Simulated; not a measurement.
Molecular dynamics of CsBrF6

The input (input.yaml):

```yaml
accuracy: low
crystal:
  lattice:
    - [-3.957304, -2.28475, 5.360265]
    - [3.957304, -2.28475, 5.360265]
    - [0.0, 4.569501, 5.360265]
  atoms:
    - { symbol: Cs, position: [0.27361239, 0.23760085, 0.20415101] }
    - { symbol: Br, position: [0.00706837, -0.02092879, 0.00963407] }
    - { symbol: F, position: [1.0454351, -0.00996282, 0.73525629] }
    - { symbol: F, position: [0.71622012, 1.00848786, 0.06512077] }
    - { symbol: F, position: [0.07469258, 0.68853048, 1.05000345] }
    - { symbol: F, position: [0.55230283, 0.41687358, 0.76139771] }
    - { symbol: F, position: [0.76246652, 0.45589305, 0.3886997] }
    - { symbol: F, position: [0.50051744, 0.79828421, 0.48028072] }
    - { symbol: Cs, position: [0.73993027, 0.73356347, 0.79218422] }
    - { symbol: Br, position: [0.48066944, 0.53908423, 0.49088848] }
    - { symbol: F, position: [0.46268806, 0.63444955, 0.2186161] }
    - { symbol: F, position: [0.19475732, 0.65208403, 0.58491001] }
    - { symbol: F, position: [0.46876071, 0.26403623, 0.54381475] }
    - { symbol: F, position: [-0.02519424, 0.96119018, 0.29988245] }
    - { symbol: F, position: [0.26985916, -0.01860826, 0.94256172] }
    - { symbol: F, position: [0.9343279, 0.27410654, -0.04710411] }
basis:
  ecutwfc: 150.0
kpoints:
  mp_grid: { grid: [2, 2, 2] }
hamiltonian:
  xc: lda
scf:
  occupations: { method: fermi_dirac, width: 0.05 }
  lower_state_search: "off"
  max_iter: 69
md:
  timestep: 2
  n_steps: 200
  ensemble: nvt_langevin
  temperature: 650.0
  initial_velocities: maxwell_boltzmann
  seed: 395637
  friction: 0.01
```

Launched with:

```bash
$ dft run input.yaml --threads 1 --pin off --max-ram 3072MiB --backend cpu --events-out ev --progress --plain --runs-dir out
```

It goes on from the last frame of an earlier run, with new velocities.

Output, in part (step lines):

```
md step     0: t =     0.00 fs  T =   609.4 K  F+E_penalty+E_count = -25481.71228986 eV  E_kin = 1.260285 eV  (11 SCF iters)
md step     1: t =     2.00 fs  T =   580.3 K  F+E_penalty+E_count = -25481.76293545 eV  E_kin = 1.200153 eV  (9 SCF iters)
md step     2: t =     4.00 fs  T =   644.8 K  F+E_penalty+E_count = -25481.84504744 eV  E_kin = 1.333513 eV  (9 SCF iters)
md step     3: t =     6.00 fs  T =   643.3 K  F+E_penalty+E_count = -25481.91980220 eV  E_kin = 1.330504 eV  (9 SCF iters)
md step     4: t =     8.00 fs  T =   690.0 K  F+E_penalty+E_count = -25481.98836634 eV  E_kin = 1.426981 eV  (9 SCF iters)
md step     5: t =    10.00 fs  T =   701.6 K  F+E_penalty+E_count = -25482.03888280 eV  E_kin = 1.450961 eV  (7 SCF iters)
md step     6: t =    12.00 fs  T =   677.6 K  F+E_penalty+E_count = -25482.06080488 eV  E_kin = 1.401324 eV  (8 SCF iters)
md step     7: t =    14.00 fs  T =   741.2 K  F+E_penalty+E_count = -25482.05211817 eV  E_kin = 1.532955 eV  (7 SCF iters)
[... lines left out ...]
md step   199: t =   398.00 fs  T =   705.4 K  F+E_penalty+E_count = -25483.08332138 eV  E_kin = 1.458847 eV  (8 SCF iters)
md step   200: t =   400.00 fs  T =   628.4 K  F+E_penalty+E_count = -25483.03074826 eV  E_kin = 1.299563 eV  (9 SCF iters)
```

The steps, from the saved trajectory:

| time (fs) | T (K) | potential energy less start (eV) |
| --- | --- | --- |
| 0.0 | 609 | 0.000 |
| 12.0 | 678 | -0.349 |
| 24.0 | 594 | -0.231 |
| 36.0 | 798 | -0.693 |
| 48.0 | 833 | -0.735 |
| 60.0 | 961 | -0.916 |
| 72.0 | 630 | -0.717 |
| 84.0 | 746 | -1.118 |
| 96.0 | 570 | -0.569 |
| 108.0 | 632 | -0.513 |
| 120.0 | 762 | -0.753 |
| 132.0 | 717 | -0.563 |
| 144.0 | 756 | -0.878 |
| 156.0 | 916 | -1.098 |
| 168.0 | 821 | -1.144 |
| 180.0 | 776 | -0.795 |
| 192.0 | 800 | -0.638 |
| 204.0 | 1033 | -1.107 |
| 216.0 | 935 | -0.983 |
| 228.0 | 885 | -1.272 |
| 240.0 | 924 | -1.305 |
| 252.0 | 785 | -0.913 |
| 264.0 | 590 | -0.781 |
| 276.0 | 711 | -1.459 |
| 288.0 | 667 | -1.706 |
| 300.0 | 624 | -1.564 |
| 312.0 | 474 | -1.308 |
| 324.0 | 569 | -1.311 |
| 336.0 | 722 | -1.489 |
| 348.0 | 701 | -1.363 |
| 360.0 | 621 | -1.092 |
| 372.0 | 809 | -1.702 |
| 384.0 | 705 | -1.646 |
| 396.0 | 695 | -1.413 |

All steps were run. The mean temperature of the second half is 11 % above the set value. A run of 0.4 ps of so small a system gives no equilibrium averages. The plane-wave cutoff is below what these datasets need, so energies and pressures aren't converged. Limits of this set-up: low accuracy level.

Mean squared displacements from the first frame to the last, about the centre of mass: Cs 0.48 Å², Br 0.11 Å², F 0.69 Å².

Last frame:

```xyz
16
Lattice="-3.9573 -2.2847 5.3603 3.9573 -2.2847 5.3603 0.0000 4.5695 5.3603" Properties=species:S:1:pos:R:3
Cs 0.034 0.316 3.955
Br -0.225 0.239 0.050
F -3.693 0.965 9.737
F 1.422 -3.683 9.906
F 2.432 2.394 9.291
F -0.293 0.675 9.443
F -1.409 -0.856 7.585
F 0.356 -1.664 9.113
Cs 0.586 -0.404 12.211
Br 0.305 -0.284 7.831
F 0.870 -1.735 6.533
F 1.984 0.030 8.681
F -0.421 1.323 7.032
F 3.071 -0.701 6.719
F -1.200 3.493 6.263
F -2.897 -2.332 6.753
```

Run time: 5.6 min on 1 thread of Intel(R) Xeon(R) Platinum 8488C (Sapphire Rapids), on a shared host, peak memory 0.42 GiB.
